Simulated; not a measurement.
# ZnSeO3: what a guessed cell relaxes into, part 3 of 4

The task: take a trial cell of ZnSeO3 to zero force and stress.

DFT PBE, scalar-relativistic, plane waves, PAW.

## Step 5: Coarse relaxation, continued

The end of the coarse run is made exact in the group found at a tolerance of 0.06 Å and reduced to its primitive cell.

The input, input.yaml:

```yaml
crystal:
  lattice:
    - [3.7231887662, 0.0, 0.0]
    - [0.5907783456, 4.7015270232, 0.0]
    - [0.6450019132, 1.1270293755, 4.6171073969]
  atoms:
    - { symbol: Zn, position: [0.5396472819, 0.4823074552, 0.4653243818] }
    - { symbol: Se, position: [0.850317677, 0.8308619462, 0.8137214332] }
    - { symbol: O, position: [0.0035593384, 0.5879967139, 0.5852876846] }
    - { symbol: O, position: [0.5570239223, 0.0515382314, 0.5839331392] }
    - { symbol: O, position: [0.5494457904, 0.6072956634, 0.0417363811] }
basis:
  ecutwfc: 420
kpoints:
  mp_grid: { grid: [6, 4, 4] }
hamiltonian:
  xc: pbe
scf:
  occupations: { method: gaussian, width: 0.1 }
  lower_state_search: "off"
output:
  forces: true
  stress: true
  eigenvalues: true
relax:
  adjacent_minimum: "off"
  f_tol: 0.04
  max_steps: 70
  cell: { stress_tol: 0.4 }
```

Run with:

```console
$ dft run input.yaml --threads 1 --pin off --max-ram 2560MiB --backend cpu --events-out ev --progress --plain --runs-dir out
```

Standard output, cut to the lines that bear on the results:

```text
[...]
relax step   2: F+E_penalty+E_count = -10488.25982795 eV  Δ(F+E_penalty+E_count) = -3.884e-8 eV  max|allowed force component| = 5.638e-3 eV/Å  Δτ_max = 0.0000 Å  P = -0.042 GPa  Ω = 80.821 Å³  stress off target by 1.82e-1 GPa  SCF on the basis re-selected at this cell (its energy is not [...]
SCF converged after 5 iterations
Free energy (F): -10488.259828 eV
[...]
E sigma→0 (E₀):  -10488.259828 eV
[...]
    - [0.5907783456, 4.7015270232, 0.0]
    - [0.6450019132, 1.1270293755, 4.6171073969]
  atoms:
    - { symbol: Zn, position: [0.5396472819, 0.4823074552, 0.4653243817999999] }
    - { symbol: Se, position: [0.8503176770000002, 0.8308619462, 0.8137214331999999] }
    - { symbol: O, position: [0.0035593383999999867, 0.5879967138999997, 0.5852876845999999] }
    - { symbol: O, position: [0.5570239223, 0.051538231399999995, 0.5839331391999999] }
    - { symbol: O, position: [0.5494457903999999, 0.6072956633999999, 0.04173638109999998] }
```

It took 52 s on 1 thread of Intel Xeon at 2.50GHz (Skylake/Cascade Lake), shared host; peak memory 0.42 GiB.

## Step 6: Final relaxation

The end of the coarse run is made exact in the group found at a tolerance of 0.06 Å and reduced to its primitive cell.

input.yaml: that of step 5 with these lines changed.

```diff
@@ -14,3 +14,3 @@
 kpoints:
-  mp_grid: { grid: [6, 4, 4] }
+  mp_grid: { grid: [6, 6, 6] }
 hamiltonian:
@@ -18,4 +18,3 @@
 scf:
-  occupations: { method: gaussian, width: 0.1 }
-  lower_state_search: "off"
+  occupations: { method: gaussian, width: 0.02 }
 output:
@@ -26,4 +25,4 @@
   adjacent_minimum: "off"
-  f_tol: 0.04
-  max_steps: 70
-  cell: { stress_tol: 0.4 }
+  f_tol: 0.01
+  max_steps: 80
+  cell: { stress_tol: 0.05 }
```

Run with:

```console
$ dft run input.yaml --threads 1 --pin off --max-ram 2560MiB --backend cpu --events-out ev --progress --plain --runs-dir out
```

Standard output:

```text
Warning: RAYON_NUM_THREADS=1 ignored (pool sized by the plan → 1); use --threads N
Engine: dft, x86_64-unknown-linux-gnu
Pseudopotentials: kind: paw
Pseudopotential: Zn, paw, valence charge 12, recommended cutoff 420 eV (normal), Zn.paw
Pseudopotential: Se, paw, valence charge 16, recommended cutoff 420 eV (normal), Se.paw
Pseudopotential: O, paw, valence charge 6, recommended cutoff 420 eV (normal), O.paw
Functional definition: PBE
  parameter kappa = 0.804
  parameter beta = 0.06672455060314922
  exchange = pbe_x(kappa = kappa, mu = beta*pi^2/3)
  correlation = pbe_c(beta = beta)
Crystal: 5 atoms, lattice volume = 80.821 Å³
Basis set: ecut = 420 eV, 1579 PW (Γ), exchange–correlation on 50×64×72 points (8 copies of the dense FFT grid, shifted against one another)
Bands: 28, of which v1, the nominal top of the filled ones, is band 23 counted from 1 (22 counted from 0)
Symmetry: 1 space group operations
Space group: P1 (ITA 1), of the structure as read, at distance tolerance 4.3e-5 Å
k-points: 112 of 216 (time reversal used)
Non-local potential: Zn, projectors of the file, l = 0: 2, l = 1: 2, l = 2: 3, l = 3: 1
Non-local potential: Se, projectors of the file, l = 0: 2, l = 1: 2, l = 2: 3, l = 3: 1
Non-local potential: O, projectors of the file, l = 0: 2, l = 1: 2, l = 2: 1
PAW form: soft (Blöchl's): semilocal exchange-correlation on the pseudo side does not see the compensation charge
PAW one-centre angular grid: Zn, 590 points (default); XC on 64 Gauss nodes
PAW one-centre angular grid: Se, 590 points (default); XC on 64 Gauss nodes
PAW one-centre angular grid: O, 110 points (default); XC on 64 Gauss nodes
Initial density: superposition of atomic densities (neutral atoms: chi_scale 0, normalization atom), corrected by the library's trained network
Initial wavefunctions: pseudopotential atomic-orbital guess
Functional: x = pbe(κ = 0.804, μ = 0.2195149727645171), c = pbe(β = 0.06672455060314922)
SCF iter   1: F=—  HF=-10488.259278 eV  |F-HF|=—  |Δ(HF+E_count)|=         —  Δρ=3.10e-3  dr2=6.50e-3  ethr=1.77e-3  ⟨swp⟩=6.2  Hψ=15057  notcnv=0
preconditioner: auto → Resta (q_TF=auto, 2.484 Å⁻¹)  ε∞=4.9  [insulator: Δε(μ)=3.743 eV  Ē_g=12.572 eV  σ=0.020 eV  W_gap=1.00  n_scr=20 (ndim 8)  ℏωp=24.8 eV  f_vac=0.229  D(μ)=0.00/eV (n_scr^D=0)  ε∞_Penn≈4.9]
SCF iter   2: F=—  HF=-10488.259491 eV  |F-HF|=—  |Δ(HF+E_count)|=   2.12e-4  Δρ=1.65e-3  dr2=1.17e-3  ethr=1.41e-5  ⟨swp⟩=3.0  Hψ=7056  notcnv=0  defer=112
SCF iter   3: F=—  HF=-10488.259770 eV  |F-HF|=—  |Δ(HF+E_count)|=   2.79e-4  Δρ=7.72e-4  dr2=4.03e-4  ethr=2.54e-6  ⟨swp⟩=2.6  Hψ=5178  notcnv=0  defer=112
SCF iter   4: F=—  HF=-10488.259953 eV  |F-HF|=—  |Δ(HF+E_count)|=   1.83e-4  Δρ=1.68e-4  dr2=2.21e-5  ethr=8.75e-7  ⟨swp⟩=2.0  Hψ=4805  notcnv=0  defer=112
SCF iter   5: F=—  HF=-10488.259944 eV  |F-HF|=—  |Δ(HF+E_count)|=   9.20e-6  Δρ=8.10e-5  dr2=6.83e-6  ethr=4.80e-8  ⟨swp⟩=2.0  Hψ=5594  notcnv=0  defer=112
SCF iter   6: F=—  HF=-10488.259950 eV  |F-HF|=—  |Δ(HF+E_count)|=   6.41e-6  Δρ=3.02e-5  dr2=7.61e-7  ethr=1.48e-8  ⟨swp⟩=2.0  Hψ=4701  notcnv=0  defer=112
SCF iter   7: F=—  HF=-10488.259950 eV  |F-HF|=—  |Δ(HF+E_count)|=   2.24e-7  Δρ=1.74e-5  dr2=2.20e-7  ethr=1.65e-9  ⟨swp⟩=2.0  Hψ=5600  notcnv=0  defer=112
SCF iter   8: F=-10488.259951 eV  HF=-10488.259951 eV  |F-HF|=9.74e-9  |Δ(HF+E_count)|=   1.28e-7  Δρ=9.89e-6  dr2=7.22e-8  ethr=2.17e-10  ⟨swp⟩=8.8  Hψ=13873  notcnv=0
SCF 1 converged in 8 iterations: F = -10488.259951 eV  dr2 = 7.22e-8
relax step   1: F+E_penalty+E_count = -10488.25995051 eV  Δ(F+E_penalty+E_count) = +0.000e0 eV  max|allowed force component| = 5.630e-3 eV/Å  Δτ_max = 0.0000 Å  P = -0.041 GPa  Ω = 80.821 Å³  (8 SCF iters, dr2 threshold 1.00e-7 eV, accepted)
Crystal: 5 atoms, lattice volume = 80.854 Å³
Basis set: ecut = 420 eV, 1577 PW (Γ), exchange–correlation on 50×64×72 points (8 copies of the dense FFT grid, shifted against one another)
Initial density: handed on by an earlier stage of this run
Initial wavefunctions: those handed on with the density
iter 1 solved again at ethr=9.20e-8 eV; its pass at ethr=3.10e-3 eV (dr2=4.23e-5 eV) is discarded
SCF iter   1: F=—  HF=-10488.260082 eV  |F-HF|=—  |Δ(HF+E_count)|=         —  Δρ=3.36e-4  dr2=4.16e-5  ethr=9.20e-8  ⟨swp⟩=3.1  Hψ=16145  notcnv=0
preconditioner: auto → Resta (q_TF=auto, 2.484 Å⁻¹)  ε∞=4.9  [insulator: Δε(μ)=3.702 eV  Ē_g=12.580 eV  σ=0.020 eV  W_gap=1.00  n_scr=20 (ndim 8)  ℏωp=24.8 eV  f_vac=0.230  D(μ)=0.00/eV (n_scr^D=0)  ε∞_Penn≈4.9]
SCF iter   2: F=—  HF=-10488.260052 eV  |F-HF|=—  |Δ(HF+E_count)|=   2.98e-5  Δρ=1.71e-4  dr2=1.07e-5  ethr=9.04e-8  ⟨swp⟩=2.6  Hψ=4896  notcnv=0
SCF iter   3: F=—  HF=-10488.260053 eV  |F-HF|=—  |Δ(HF+E_count)|=   9.65e-7  Δρ=7.70e-5  dr2=4.46e-6  ethr=2.32e-8  ⟨swp⟩=2.0  Hψ=4670  notcnv=0
SCF iter   4: F=—  HF=-10488.260053 eV  |F-HF|=—  |Δ(HF+E_count)|=   3.81e-7  Δρ=1.87e-5  dr2=3.61e-7  ethr=9.70e-9  ⟨swp⟩=2.4  Hψ=4691  notcnv=0
SCF iter   5: F=-10488.260053 eV  HF=-10488.260053 eV  |F-HF|=1.85e-8  |Δ(HF+E_count)|=   1.49e-7  Δρ=8.42e-6  dr2=6.10e-8  ethr=1.78e-10  ⟨swp⟩=5.1  Hψ=13525  notcnv=0
SCF 2 converged in 5 iterations: F = -10488.260053 eV  dr2 = 6.10e-8
relax step   2: F+E_penalty+E_count = -10488.26005268 eV  Δ(F+E_penalty+E_count) = -1.022e-4 eV  max|allowed force component| = 9.442e-3 eV/Å  Δτ_max = 0.0022 Å  P = -0.019 GPa  Ω = 80.854 Å³  energy of the carried Pulay correction = -1.002e-4 eV  (5 SCF iters, dr2 threshold 8.18e-8 eV, accepted)
Crystal: 5 atoms, lattice volume = 80.932 Å³
Basis set: ecut = 420 eV, 1575 PW (Γ), exchange–correlation on 50×64×72 points (8 copies of the dense FFT grid, shifted against one another)
iter 1 solved again at ethr=5.57e-7 eV; its pass at ethr=3.10e-3 eV (dr2=2.56e-4 eV) is discarded
SCF iter   1: F=—  HF=-10488.260107 eV  |F-HF|=—  |Δ(HF+E_count)|=         —  Δρ=8.93e-4  dr2=2.42e-4  ethr=5.57e-7  ⟨swp⟩=3.1  Hψ=16909  notcnv=0
preconditioner: auto → Resta (q_TF=auto, 2.483 Å⁻¹)  ε∞=4.9  [insulator: Δε(μ)=3.692 eV  Ē_g=12.582 eV  σ=0.020 eV  W_gap=1.00  n_scr=20 (ndim 8)  ℏωp=24.8 eV  f_vac=0.231  D(μ)=0.00/eV (n_scr^D=0)  ε∞_Penn≈4.9]
SCF iter   2: F=—  HF=-10488.260073 eV  |F-HF|=—  |Δ(HF+E_count)|=   3.37e-5  Δρ=4.50e-4  dr2=6.48e-5  ethr=5.26e-7  ⟨swp⟩=1.7  Hψ=4287  notcnv=0
SCF iter   3: F=—  HF=-10488.260042 eV  |F-HF|=—  |Δ(HF+E_count)|=   3.07e-5  Δρ=1.52e-4  dr2=1.70e-5  ethr=1.41e-7  ⟨swp⟩=2.0  Hψ=4704  notcnv=0
SCF iter   4: F=—  HF=-10488.260040 eV  |F-HF|=—  |Δ(HF+E_count)|=   2.00e-6  Δρ=4.58e-5  dr2=1.72e-6  ethr=3.71e-8  ⟨swp⟩=2.0  Hψ=4616  notcnv=0
SCF iter   5: F=—  HF=-10488.260041 eV  |F-HF|=—  |Δ(HF+E_count)|=   6.44e-7  Δρ=1.12e-5  dr2=1.66e-7  ethr=3.74e-9  ⟨swp⟩=2.0  Hψ=4719  notcnv=0
SCF iter   6: F=—  HF=-10488.260041 eV  |F-HF|=—  |Δ(HF+E_count)|=   9.05e-8  Δρ=1.19e-5  dr2=1.10e-7  ethr=9.29e-11  ⟨swp⟩=6.0  Hψ=14081  notcnv=0
SCF iter   7: F=-10488.260041 eV  HF=-10488.260041 eV  |F-HF|=4.13e-10  |Δ(HF+E_count)|=   1.45e-8  Δρ=3.08e-6  dr2=9.11e-9  ethr=9.29e-11  ⟨swp⟩=3.0  Hψ=12484  notcnv=0
SCF 3 converged in 7 iterations: F = -10488.260041 eV  dr2 = 9.11e-9
relax step   3: F+E_penalty+E_count = -10488.26004096 eV  Δ(F+E_penalty+E_count) = +1.172e-5 eV  max|allowed force component| = 1.130e-2 eV/Å  Δτ_max = 0.0041 Å  P = +0.016 GPa  Ω = 80.932 Å³  energy of the carried Pulay correction = -3.320e-4 eV  (7 SCF iters, dr2 threshold 4.27e-8 eV, accepted)
[... 10 lines left out ...]
relax step   4: F+E_penalty+E_count = -10488.25999670 eV  Δ(F+E_penalty+E_count) = +4.426e-5 eV  max|allowed force component| = 6.031e-3 eV/Å  Δτ_max = 0.0016 Å  P = -0.002 GPa  Ω = 80.950 Å³  energy of the carried Pulay correction = -3.901e-4 eV  (6 SCF iters, dr2 threshold 7.98e-9 eV, accepted)
[... 11 lines left out ...]
relax step   5: F+E_penalty+E_count = -10488.26039807 eV  Δ(F+E_penalty+E_count) = -4.014e-4 eV  max|allowed force component| = 6.101e-3 eV/Å  Δτ_max = 0.0000 Å  P = +0.008 GPa  Ω = 80.950 Å³  stress off target by 6.09e-2 GPa  SCF on the basis re-selected at this cell (its energy is not comparable with the rows above)  (7 SCF iters)
[... 12 lines left out ...]
relax step   6: F+E_penalty+E_count = -10488.26030361 eV  Δ(F+E_penalty+E_count) = +9.446e-5 eV  max|allowed force component| = 5.747e-3 eV/Å  Δτ_max = 0.0103 Å  P = -0.003 GPa  Ω = 81.001 Å³  energy of the carried Pulay correction = -1.604e-4 eV  (7 SCF iters, dr2 threshold 9.26e-9 eV, accepted)
[... 14 lines left out ...]
relax step   7: F+E_penalty+E_count = -10488.26020200 eV  Δ(F+E_penalty+E_count) = +1.016e-4 eV  max|allowed force component| = 8.954e-3 eV/Å  Δτ_max = 0.0048 Å  P = -0.010 GPa  Ω = 81.037 Å³  energy of the carried Pulay correction = -2.778e-4 eV  (10 SCF iters, accepted)
iter 1 solved again at ethr=3.76e-8 eV; its pass at ethr=3.10e-3 eV (dr2=1.73e-5 eV) is discarded
SCF iter   1: F=—  HF=-10488.259786 eV  |F-HF|=—  |Δ(HF+E_count)|=         —  Δρ=1.43e-4  dr2=4.27e-7  ethr=3.76e-8  ⟨swp⟩=3.7  Hψ=24167  notcnv=0
preconditioner: auto → Resta (q_TF=auto, 2.483 Å⁻¹)  ε∞=4.9  [insulator: Δε(μ)=3.679 eV  Ē_g=12.579 eV  σ=0.020 eV  W_gap=1.00  n_scr=20 (ndim 8)  ℏωp=24.7 eV  f_vac=0.232  D(μ)=0.00/eV (n_scr^D=0)  ε∞_Penn≈4.9]
SCF iter   2: F=—  HF=-10488.260273 eV  |F-HF|=—  |Δ(HF+E_count)|=   4.86e-4  Δρ=7.20e-5  dr2=1.05e-7  ethr=9.27e-10  ⟨swp⟩=3.1  Hψ=6854  notcnv=0
SCF iter   3: F=—  HF=-10488.260485 eV  |F-HF|=—  |Δ(HF+E_count)|=   2.12e-4  Δρ=8.85e-6  dr2=2.59e-8  ethr=2.28e-10  ⟨swp⟩=2.9  Hψ=5597  notcnv=0
SCF iter   4: F=—  HF=-10488.260487 eV  |F-HF|=—  |Δ(HF+E_count)|=   1.54e-6  Δρ=2.09e-6  dr2=1.07e-9  ethr=5.64e-11  ⟨swp⟩=2.0  Hψ=4689  notcnv=0
SCF iter   5: F=—  HF=-10488.260487 eV  |F-HF|=—  |Δ(HF+E_count)|=   1.21e-7  Δρ=5.64e-7  dr2=2.31e-10  ethr=2.34e-12  ⟨swp⟩=2.0  Hψ=4671  notcnv=0
SCF iter   6: F=—  HF=-10488.260487 eV  |F-HF|=—  |Δ(HF+E_count)|=   2.74e-9  Δρ=3.54e-7  dr2=1.20e-10  ethr=1.00e-12  ⟨swp⟩=4.6  Hψ=10901  notcnv=0
SCF iter   7: F=-10488.260487 eV  HF=-10488.260487 eV  |F-HF|=3.27e-11  |Δ(HF+E_count)|=  1.04e-10  Δρ=1.40e-7  dr2=1.40e-11  ethr=1.00e-12  ⟨swp⟩=3.0  Hψ=11815  notcnv=0
SCF 8 converged in 7 iterations: F = -10488.260487 eV  dr2 = 1.40e-11
relax step   8: F+E_penalty+E_count = -10488.26048677 eV  Δ(F+E_penalty+E_count) = -2.848e-4 eV  max|allowed force component| = 8.875e-3 eV/Å  Δτ_max = 0.0000 Å  P = -0.007 GPa  Ω = 81.037 Å³  stress off target by 3.40e-2 GPa  SCF on the basis re-selected at this cell (its energy is not comparable with the rows above)  (7 SCF iters)
basis re-selected at this cell: Δ(F+E_penalty+E_count) = -2.848e-4 eV, ΔP = +0.003 GPa vs the last step (what re-selecting the basis moved, of the pressure what is left beyond the Pulay correction that the steps carried, after the strain that the cell walked since its last selection, with what the two solves' SCF thresholds leave and, on support functions, any second-order correction that the steps lacked; it is no measure of the basis error at this ecutwfc). This SCF's stress stands 3.40e-2 GPa from its target on what of the cell is left free (relax.cell.stress_tol is 5.00e-2 GPa) and its largest allowed force component is 8.87e-3 eV/Å (relax.f_tol is 1.00e-2 eV/Å): within both
SCF converged after 7 iterations
Free energy (F): -10488.260487 eV
Harris-Foulkes:  -10488.260487 eV  (|F-HF|=3.27e-11)
Internal energy: -10488.260487 eV  (E = F + TS)
E sigma→0 (E₀):  -10488.260487 eV
Fermi energy:    5.402730 eV
--- Per-component energies (eV) ---
  E_band       = -543.329887
  E_kinetic    = 769.620240
  E_local      = -6485.543176  (includes V_loc(G=0)·N_el)
  E_nonlocal   = 176.627638
  E_hartree    = 2863.136219
  E_xc         = -458.484732
  E_vxc        = -427.119858  (∫ρ·V_xc dr)
  E_paw        = -4223.739046  (= ΣΔE_a)
  E_vpaw       = -303.193342  (= ΣTr[D̂ρ^β])
  E_aug_tail   = 0.006259  (compensation charges beyond the density's cutoff)
  E_ewald      = -3129.883889
  E_smearing   = -0.000000  (= −TS)
  E_closure    = 0.000000  (closes the sum)
  Σ components = -10488.260487   (vs F -10488.260487, Δ=0.00e0)
--- Forces (eV/Å), atoms counted from 1 ---
  atom   1  Zn    -0.00220287    -0.00408962     0.00191528
  atom   2  Se     0.00084476     0.00384122    -0.00887507
  atom   3  O      0.00035868     0.00188985     0.00410417
  atom   4  O     -0.00096599    -0.00036613     0.00295335
  atom   5  O      0.00196595    -0.00127680    -0.00009826
  max |Σ_I F_I| component: 1.48e-6 eV/Å
--- Stress (GPa, compression-positive) ---
        0.000367       0.011732      -0.002293
        0.011732       0.011259      -0.005890
       -0.002293      -0.005890      -0.033211
  P = ⅓ Tr σ = -0.0072 GPa (-0.072 kbar)
--- Band table (eV; the first three rows and the last of 112) ---
  k-point 0: bands = ["-45.2331", "-45.2313", "-45.1309", "-45.1217", "-45.0753", "-16.4817", "-13.6842", "-13.6436", "-6.8702", "-2.2178", "-1.7971", "-1.7350", "-1.1406", "-0.7550", "-0.4101", "-0.0822", "0.2520", "0.9612", "0.9982", "2.6615", "3.0712", "3.1277", "3.2919", "7.2424", "8.0602", "8.2350", "10.0454", "12.1744"]
  k-point 1: bands = ["-45.2331", "-45.2313", "-45.1309", "-45.1217", "-45.0753", "-16.4577", "-13.7366", "-13.6410", "-6.8076", "-2.2096", "-1.8381", "-1.7113", "-1.1589", "-0.7639", "-0.5115", "-0.0497", "0.2587", "1.0693", "1.1074", "2.5422", "2.8139", "3.0854", "3.2910", "7.3708", "8.2270", "8.4249", "10.2186", "12.2874"]
  k-point 2: bands = ["-45.2331", "-45.2313", "-45.1309", "-45.1217", "-45.0753", "-16.4075", "-13.8390", "-13.6393", "-6.6806", "-2.2033", "-1.8959", "-1.6778", "-1.1871", "-0.8067", "-0.6661", "0.0460", "0.2419", "1.2674", "1.4038", "2.1789", "2.4550", "2.9519", "3.2684", "7.4737", "8.5938", "8.9797", "10.6189", "12.3034"]
  k-point 111: bands = ["-45.2331", "-45.2315", "-45.1304", "-45.1219", "-45.0752", "-16.1409", "-13.8028", "-13.6221", "-7.2378", "-2.7858", "-2.2791", "-1.6580", "-1.2103", "-1.0772", "-0.7534", "-0.5692", "-0.0948", "1.3070", "2.0568", "2.6265", "2.9092", "3.3235", "3.3578", "8.3237", "8.5362", "10.3983", "11.8787", "12.5617"]
--- Relaxed structure (6 steps of the walk, 6 accepted, 2 SCFs on fresh bases) ---
  F+E_penalty+E_count = -10488.26048677 eV   max|allowed force component| = 8.875e-3 eV/Å   (the final SCF, on the basis selected at the relaxed cell)
  cell:  # Å, volume = 81.0369 Å³
    - [3.7045522946252065, 0.009130601285508405, -0.004735841802899846]
    - [0.5993510360654584, 4.741225201926168, 0.01927258795767303]
    - [0.6386643365535456, 1.15744462698897, 4.6192854229696625]
  atoms:
    - { symbol: Zn, position: [0.540163768168315, 0.4815062592008389, 0.46604212441217613] }
    - { symbol: Se, position: [0.851141646760835, 0.8288502321691658, 0.8137605759928914] }
    - { symbol: O, position: [0.002664282679614466, 0.5919652934320148, 0.5825870339127923] }
    - { symbol: O, position: [0.5548309378968035, 0.05372689381799581, 0.5861964298851965] }
    - { symbol: O, position: [0.551193374494432, 0.6039513314799849, 0.04141685569694422] }
```

It took 7 min on 1 thread of Intel Xeon at 2.50GHz (Skylake/Cascade Lake), shared host; peak memory 0.52 GiB.

Step by step:

```
step  energy from step 1 (eV/cell)  largest force component (eV/Å)  pressure (GPa)  volume (Å³)
   1                        0.0000                          0.0056           -0.04        80.82
   2                       -0.0001                          0.0094           -0.02        80.85
   3                       -0.0001                          0.0113            0.02        80.93
   4                        0.0000                          0.0060            0.00        80.95
   5                       -0.0004                          0.0061            0.01        80.95
   6                       -0.0004                          0.0057            0.00        81.00
   7                       -0.0003                          0.0090           -0.01        81.04
   8                       -0.0005                          0.0089           -0.01        81.04
```

Step 1 is the start. Steps 5, 8 each repeat the geometry before them on a plane-wave basis chosen anew, so the energy can jump there without any move.

|  | before | after | change |
| --- | --- | --- | --- |
| a (Å) | 3.723 | 3.705 | -0.5 % |
| b (Å) | 4.738 | 4.779 | +0.9 % |
| c (Å) | 4.796 | 4.805 | +0.2 % |
| α (°) | 75.53 | 74.96 | -0.8 % |
| β (°) | 82.27 | 82.40 | +0.2 % |
| γ (°) | 82.84 | 82.65 | -0.2 % |
| volume (Å³/atom) | 16.16 | 16.21 | +0.3 % |
| shortest distance (Å) | 1.721 | 1.720 | 0.0 % |
| space group (0.01 Å) | P1 | P1 | same |

## Step 7: The same system, input altered

The input, input.yaml:

```yaml
crystal:
  lattice:
    - [3.7045522946, 0.0091306013, -0.0047358418]
    - [0.5993510361, 4.7412252019, 0.019272588]
    - [0.6386643366, 1.157444627, 4.619285423]
  atoms:
    - { symbol: Zn, position: [0.5401637682, 0.4815062592, 0.4660421244] }
    - { symbol: Se, position: [0.8511416468, 0.8288502322, 0.813760576] }
    - { symbol: O, position: [0.0026642827, 0.5919652934, 0.5825870339] }
    - { symbol: O, position: [0.5548309379, 0.0537268938, 0.5861964299] }
    - { symbol: O, position: [0.5511933745, 0.6039513315, 0.0414168557] }
basis:
  ecutwfc: 420
kpoints:
  mp_grid: { grid: [6, 6, 6] }
hamiltonian:
  xc: pbe
scf:
  occupations: { method: gaussian, width: 0.02 }
  mixing: { algorithm: anderson, beta: 0.001, ndim: 1 }
  max_iter: 100
output:
  forces: true
  eigenvalues: true
  stress: true
```

Run with:

```console
$ dft run input.yaml --threads 1 --pin off --max-ram 2560MiB --backend cpu --events-out ev --progress --plain --runs-dir out
```

Standard output, cut to the lines that bear on the results:

```text
Warning: RAYON_NUM_THREADS=1 ignored (pool sized by the plan → 1); use --threads N
[...]
Pseudopotentials: kind: paw
Pseudopotential: Zn, paw, valence charge 12, recommended cutoff 420 eV (normal), Zn.paw
Pseudopotential: Se, paw, valence charge 16, recommended cutoff 420 eV (normal), Se.paw
Pseudopotential: O, paw, valence charge 6, recommended cutoff 420 eV (normal), O.paw
Functional definition: PBE
[...]
Crystal: 5 atoms, lattice volume = 81.037 Å³
[...]
  atom   2  Se     0.00092280     0.00394915    -0.00878573
  atom   3  O      0.00038911     0.00179551     0.00403000
  atom   4  O     -0.00105512    -0.00030348     0.00285089
  atom   5  O      0.00187238    -0.00135965    -0.00001299
[...]
--- Stress (GPa, compression-positive) ---
        0.000568       0.011731      -0.002294
        0.011731       0.011527      -0.005949
       -0.002294      -0.005949      -0.032880
  P = ⅓ Tr σ = -0.0069 GPa (-0.069 kbar)
--- Band table (eV; the first three rows and the last of 112) ---
[... band rows left out ...]
[...]
```

Run time: 3.5 min. Hardware: 1 thread of Intel Xeon at 2.50GHz (Skylake/Cascade Lake), shared host; peak memory 0.77 GiB.

## Step 8: A look at that input

The run converged and reported no error. Convergence says nothing about whether the input makes sense.

Look at the input: scf.mixing.algorithm is anderson; scf.mixing.beta is 0.001; scf.mixing.ndim is 1. What could go wrong: mixing too weak. The residual crept for many cycles and then fell at once, which so weak a step can't do by itself: the program changed its mixing. Several mixing settings were changed at once, so this run can't tell how much each is to blame.

The way back: delete scf.mixing.algorithm, scf.mixing.beta and scf.mixing.ndim (the default then holds).

| run | ending | energy change | pressure (GPa) | gap (eV) | force (eV/Å) | cycles | time |
| --- | --- | --- | --- | --- | --- | --- | --- |
| step 6 | converged | 0 | 0.0 | 3.68 | 0.01 | - | 7 min |
| altered | converged | 0.0 meV/atom | 0.0 | 3.68 | 0.01 | 38 | 3.5 min |

The changed mixing doesn't alter the result here (within 0.5 meV/atom).

[end of part 3 of 4]
